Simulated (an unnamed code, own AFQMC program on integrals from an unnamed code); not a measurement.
# The aluminium atom (doublet): AFQMC on the coupled-cluster ladder, def2-TZVP

How near does AFQMC come to the top of the ladder for the aluminium atom (doublet)?

Program: unnamed code, Gaussian basis, and an in-house AFQMC program on its integrals; all values are calculated. Level of theory: def2-TZVP, frozen cores. These are calculated values, not measurements.

To be run: Full CI; PBE (unrestricted); CCSD(T) on UHF; r2SCAN (unrestricted); PBE0 (unrestricted); B3LYP (unrestricted); Full CI; wB97M-V (unrestricted); B2PLYP (unrestricted); Full CI (quartet); Phaseless AFQMC, CISD trial on UHF; Phaseless AFQMC, single-determinant trial on UHF; Free-projection AFQMC, CISD trial on UHF.

## 1. The atom

A free atom, in its lowest state of this spin that the program finds.

1 atom, charge 0, spin multiplicity 2.

## 2. Full CI

in.yaml reads:

```yaml
crystal:
  periodic: [false, false, false]
  atoms:
    - {symbol: Al, position_ang: [0.000000, 0.000000, 0.000000]}
basis:
  gaussian: {orbitals: def2-TZVP}
magnetization: {spin_polarized: false, initial_magnetization: 1}
correlation: {method: fci, electrons: outside_noble_gas}
```

Started as:

```console
$ dft run in.yaml --threads 1 --pin off --events-out ev --progress --plain --max-ram 15360MiB --backend cuda --devices 0, --max-vram 18GiB
```

Standard output:

```text
Functional definition: HF
  name "HF"
  cite "Fock, Z. Phys. 61, 126 (1930) doi:10.1007/BF01340294"
  parent pbe
  exchange = exact_x
  correlation = 0
343 factors; integrals over basis functions are off by at most 3.1e-8 eV
mean field evaluation 1: about -6581.4949 eV, gradient 2.3e0 eV
mean field evaluation 2: about -6581.4949 eV, gradient 2.3e0 eV
mean field evaluation 4: about -6581.6326 eV, gradient 3.1e-1 eV
mean field evaluation 8: about -6581.6304 eV, gradient 1.1e-6 eV
mean field evaluation 16: about -6581.6300 eV, gradient 2.8e-1 eV
mean field evaluation 32: about -6581.6304 eV, gradient 1.3e-4 eV
mean field -6581.63038827 eV, -241.8704555795 hartree, gradient 9.8e-7 eV, S^2 0.750000; 3 other end points of the search recorded, 0 dependent functions left out
mean field evaluation 64: about -6581.7363 eV, gradient 5.9e-4 eV
5 core orbitals not correlated: weight in the atoms' cores, before any rotation towards them, 1.000 or more for the frozen orbitals, at most 0.000 for the correlated occupied ones
reference -6581.63038827 eV, -241.8704555795 hartree; 2, 1 occupied and 30, 31 virtual orbitals, 343 factors
state -6583.14977841 eV, -241.9262921375 hartree
Total energy: -6583.14977841 eV, -241.9262921375 hartree
```

It took 1.7 s on 1 × NVIDIA H100 80GB HBM3 with 1 thread of AMD EPYC 7R13 (Zen 3), shared host.

From the report: 2,028 determinants, symmetry B3u.

## 3. PBE (unrestricted)

in.yaml reads:

```yaml
crystal:
  periodic: [false, false, false]
  atoms:
    - {symbol: Al, position_ang: [0.000000, 0.000000, 0.000000]}
basis:
  gaussian: {orbitals: def2-TZVP}
magnetization: {spin_polarized: true, initial_magnetization: 1}
hamiltonian: {xc: {name: PBE}}
output: {orbitals: {seedname: orbitals}}
```

Started as:

```console
$ dft run in.yaml --threads 1 --pin off --events-out ev --progress --plain --max-ram 5120MiB --backend cpu
```

Standard output:

```text
Functional definition: PBE
  name "PBE"
  cite "Perdew, Burke & Ernzerhof, Phys. Rev. Lett. 77, 3865 (1996) doi:10.1103/PhysRevLett.77.3865"
  parent pbe
  parameter kappa = 0.804
  parameter beta = 0.06672455060314922
  exchange = pbe_x(kappa = kappa, mu = beta*pi^2/3)
  correlation = pbe_c(beta = beta)
259 factors; their error is unknown
mean field evaluation 1: about -6591.3001 eV, gradient 1.8e0 eV
mean field evaluation 2: about -6591.3492 eV, gradient 5.2e-1 eV
mean field evaluation 4: about -6591.3524 eV, gradient 4.9e-2 eV
mean field evaluation 8: about -6591.3485 eV, gradient 3.7e-4 eV
mean field evaluation 16: about -6591.3485 eV, gradient 9.8e-5 eV
mean field evaluation 32: about -6591.3485 eV, gradient 3.0e-5 eV
mean field -6591.34851019 eV, -242.2275899729 hartree, gradient 1.2e-5 eV, S^2 0.755258; 4 other end points of the search recorded, 0 dependent functions left out
reference -6591.34853504 eV, -242.2275908863 hartree; 7, 6 occupied and 30, 31 virtual orbitals, 259 factors
Total energy: -6591.34853504 eV, -242.2275908863 hartree
```

It took 0.73 s on 1 thread of AMD EPYC 7R13 (Zen 3), shared host.

From the report: ⟨S²⟩ of the determinant 0.755 (pure doublet: 0.75).

## 4. CCSD(T) on UHF

in.yaml: that of step 3 with these lines changed.

```diff
@@ -7,3 +7,2 @@
 magnetization: {spin_polarized: true, initial_magnetization: 1}
-hamiltonian: {xc: {name: PBE}}
-output: {orbitals: {seedname: orbitals}}
+correlation: {method: ccsd_t, electrons: outside_noble_gas, hamiltonian_folder: ham}
```

Started as:

```console
$ dft run in.yaml --threads 1 --pin off --events-out ev --progress --plain --max-ram 15360MiB --backend cuda --devices 0, --max-vram 18GiB
```

Standard output, shortened:

```text
Functional definition: HF
  name "HF"
  cite "Fock, Z. Phys. 61, 126 (1930) doi:10.1007/BF01340294"
  parent pbe
[...]
226 factors; integrals over basis functions are off by at most 1.6e-4 eV
[...]
mean field -6581.73634151 eV, -241.8743492892 hartree, gradient 4.9e-6 eV, S^2 0.769939; 6 other end points of the search recorded, 0 dependent functions left out
5 core orbitals not correlated: weight in the atoms' cores, before any rotation towards them, 1.000 or more for the frozen orbitals, at most 0.000 for the correlated occupied ones
reference -6581.73634151 eV, -241.8743492892 hartree; 2, 1 occupied and 30, 31 virtual orbitals, 226 factors
second order -0.95201918 eV of doubles, -0.00000000 eV of singles
cycle   1  -1.20465876 eV  change   -2.5e-1 eV  update   6.1e-2
[...]
cycle   9  -1.37095786 eV  change    2.3e-6 eV  update   8.7e-7
perturbative correction -0.03006626 eV, -0.0011049148 hartree
Total energy: -6583.13736562 eV, -241.9258359759 hartree
```

It took 1.3 s on 1 × NVIDIA H100 80GB HBM3 with 1 thread of AMD EPYC 7R13 (Zen 3), shared host.

From the report: ⟨S²⟩ of the determinant 0.770 (pure doublet: 0.75); correlation -1.4010 eV; T1 0.018; largest double amplitude 0.10.

This run also writes the integrals to the folder ham.

## 5. r2SCAN (unrestricted)

in.yaml: that of step 4 with these lines changed.

```diff
@@ -7,2 +7,2 @@
 magnetization: {spin_polarized: true, initial_magnetization: 1}
-correlation: {method: ccsd_t, electrons: outside_noble_gas, hamiltonian_folder: ham}
+hamiltonian: {xc: {name: r2SCAN}}
```

Started as:

```console
$ dft run in.yaml --threads 1 --pin off --events-out ev --progress --plain --max-ram 5120MiB --backend cpu
```

Standard output:

```text
Functional definition: r2SCAN
  name "r2SCAN"
  cite "Furness, Kaplan, Ning, Perdew & Sun, J. Phys. Chem. Lett. 11, 8208 (2020) doi:10.1021/acs.jpclett.0c02405"
  cite "Furness, Kaplan, Ning, Perdew & Sun, J. Phys. Chem. Lett. 11, 9248 (2020) doi:10.1021/acs.jpclett.0c03077"
  parent r2scan
  parameter k0 = 0.174
  parameter k1 = 0.065
  parameter a1 = 4.9479
  exchange = r2scan_x(k0 = k0, k1 = k1, a1 = a1)
  correlation = r2scan_c
259 factors; their error is unknown
mean field evaluation 1: about -6594.0788 eV, gradient 2.0e0 eV
mean field evaluation 2: about -6594.1492 eV, gradient 6.0e-1 eV
mean field evaluation 4: about -6594.1537 eV, gradient 3.0e-2 eV
mean field evaluation 8: about -6594.1503 eV, gradient 1.2e-3 eV
mean field evaluation 16: about -6594.1503 eV, gradient 2.9e-2 eV
mean field -6594.15025650 eV, -242.3305522509 hartree, gradient 1.1e-5 eV, S^2 0.762158; 1 other end points of the search recorded, 0 dependent functions left out
reference -6594.15026802 eV, -242.3305526742 hartree; 7, 6 occupied and 30, 31 virtual orbitals, 259 factors
Total energy: -6594.15026802 eV, -242.3305526742 hartree
```

Run time: 1 s. Hardware: 1 thread of AMD EPYC 7R13 (Zen 3), shared host.

From the report: ⟨S²⟩ of the determinant 0.762 (pure doublet: 0.75).

## 6. PBE0 (unrestricted)

in.yaml: that of step 5 with these lines changed.

```diff
@@ -7,2 +7,3 @@
 magnetization: {spin_polarized: true, initial_magnetization: 1}
-hamiltonian: {xc: {name: r2SCAN}}
+hamiltonian: {xc: {name: PBE0}}
+output: {orbitals: {seedname: orbitals}}
```

Same command.

Standard output:

```text
Functional definition: PBE0
  name "PBE0"
  cite "Adamo & Barone, J. Chem. Phys. 110, 6158 (1999) doi:10.1063/1.478522"
  cite "Perdew, Burke & Ernzerhof, Phys. Rev. Lett. 77, 3865 (1996) doi:10.1103/PhysRevLett.77.3865"
  parent pbe
  parameter a = 0.25
  parameter kappa = 0.804
  parameter beta = 0.06672455060314922
  exchange = (1 - a)*pbe_x(kappa = kappa, mu = beta*pi^2/3) + a*exact_x
  correlation = pbe_c(beta = beta)
279 factors; their error is unknown
mean field evaluation 1: about -6591.8683 eV, gradient 1.7e0 eV
mean field evaluation 2: about -6591.9133 eV, gradient 4.3e-1 eV
mean field evaluation 4: about -6591.9168 eV, gradient 3.2e-2 eV
mean field evaluation 8: about -6591.9295 eV, gradient 5.9e-4 eV
mean field -6591.92950065 eV, -242.2489409787 hartree, gradient 4.0e-5 eV, S^2 0.757190; 0 other end points of the search recorded, 0 dependent functions left out
reference -6591.92951928 eV, -242.2489416632 hartree; 7, 6 occupied and 30, 31 virtual orbitals, 279 factors
Total energy: -6591.92951928 eV, -242.2489416632 hartree
```

Run time: 0.31 s. Hardware: 1 thread of AMD EPYC 7R13 (Zen 3), shared host.

From the report: ⟨S²⟩ of the determinant 0.757 (pure doublet: 0.75).

## 7. B3LYP (unrestricted)

in.yaml: that of step 6 with these lines changed.

```diff
@@ -7,3 +7,2 @@
 magnetization: {spin_polarized: true, initial_magnetization: 1}
-hamiltonian: {xc: {name: PBE0}}
-output: {orbitals: {seedname: orbitals}}
+hamiltonian: {xc: {name: B3LYP}}
```

Same command.

Standard output, shortened:

```text
Functional definition: B3LYP
  name "B3LYP"
  cite "Stephens, Devlin, Chabalowski & Frisch, J. Phys. Chem. 98, 11623 (1994) doi:10.1021/j100096a001"
  cite "Becke, Phys. Rev. A 38, 3098 (1988) doi:10.1103/PhysRevA.38.3098"
  cite "Lee, Yang & Parr, Phys. Rev. B 37, 785 (1988) doi:10.1103/PhysRevB.37.785"
  cite "Vosko, Wilk & Nusair, Can. J. Phys. 58, 1200 (1980) doi:10.1139/p80-159"
[...]
259 factors; their error is unknown
[...]
mean field -6595.70174774 eV, -242.3875685022 hartree, gradient 2.1e-5 eV, S^2 0.754852; 1 other end points of the search recorded, 0 dependent functions left out
reference -6595.70189299 eV, -242.3875738402 hartree; 7, 6 occupied and 30, 31 virtual orbitals, 259 factors
Total energy: -6595.70189299 eV, -242.3875738402 hartree
```

It took 0.48 s on 1 thread of AMD EPYC 7R13 (Zen 3), shared host.

From the report: ⟨S²⟩ of the determinant 0.755 (pure doublet: 0.75).

## 8. Full CI

in.yaml reads:

```yaml
hamiltonian:
  integrals:
    folder: ../ham
correlation: {method: fci}
```

Started as:

```console
$ dft run in.yaml --threads 1 --pin off --events-out ev --progress --plain --max-ram 15360MiB --backend cuda --devices 0, --max-vram 18GiB
```

Standard output:

```text
Functional definition: HF
  name "HF"
  cite "Fock, Z. Phys. 61, 126 (1930) doi:10.1007/BF01340294"
  parent pbe
  exchange = exact_x
  correlation = 0
reference -6581.73634151 eV, -241.8743492892 hartree; 2, 1 occupied and 30, 31 virtual orbitals, 226 factors
state -6583.15034469 eV, -241.9263129477 hartree
Total energy: -6583.15034469 eV, -241.9263129477 hartree
```

Wall time 1.7 s (1 × NVIDIA H100 80GB HBM3 with 1 thread of AMD EPYC 7R13 (Zen 3), shared host).

From the report: 2,028 determinants.

## 9. wB97M-V (unrestricted)

in.yaml reads:

```yaml
crystal:
  periodic: [false, false, false]
  atoms:
    - {symbol: Al, position_ang: [0.000000, 0.000000, 0.000000]}
basis:
  gaussian: {orbitals: def2-TZVP}
magnetization: {spin_polarized: true, initial_magnetization: 1}
hamiltonian: {xc: {name: wB97M-V}}
output: {orbitals: {seedname: orbitals}}
```

Started as:

```console
$ dft run in.yaml --threads 1 --pin off --events-out ev --progress --plain --max-ram 5120MiB --backend cpu
```

Standard output, shortened:

```text
Functional definition: wB97M-V
  name "wB97M-V"
  cite "Mardirossian & Head-Gordon, J. Chem. Phys. 144, 214110 (2016) doi:10.1063/1.4952647"
  cite "Becke, J. Chem. Phys. 107, 8554 (1997) doi:10.1063/1.475007"
  cite "Vydrov & Van Voorhis, J. Chem. Phys. 133, 244103 (2010) doi:10.1063/1.3521275"
  # Of w^i u^j: cxij and so on, Table III.
[...]
  gx(w, u) = 1 - cx + cx01*u + cx10*w
  gss(w, u) = css00 + css04*u^4 + css10*w + css20*w^2 + css43*w^4*u^3
  gos(w, u) = cos00 + cos10*w + (cos20 + cos21*u)*w^2 + (cos60 + cos61*u)*w^6
[...]
      + integral(e_c_pw_mod_opposite_spin*gos(b97_w_opposite, b97_u_opposite)) + vv10(b, c)
259 factors; their error is unknown
63 factors; integrals over basis functions are off by at most 1.1e-4 eV
[...]
mean field -6594.60864768 eV, -242.3473978161 hartree, gradient 2.2e-5 eV, S^2 0.750953; 0 other end points of the search recorded, 0 dependent functions left out
reference -6594.60867231 eV, -242.3473987209 hartree; 7, 6 occupied and 30, 31 virtual orbitals, 259 factors
Total energy: -6594.60867231 eV, -242.3473987209 hartree
```

Run time: 0.94 s. Hardware: 1 thread of AMD EPYC 7R13 (Zen 3), shared host.

From the report: ⟨S²⟩ of the determinant 0.751 (pure doublet: 0.75).

(Continued in part 2 of 2.)
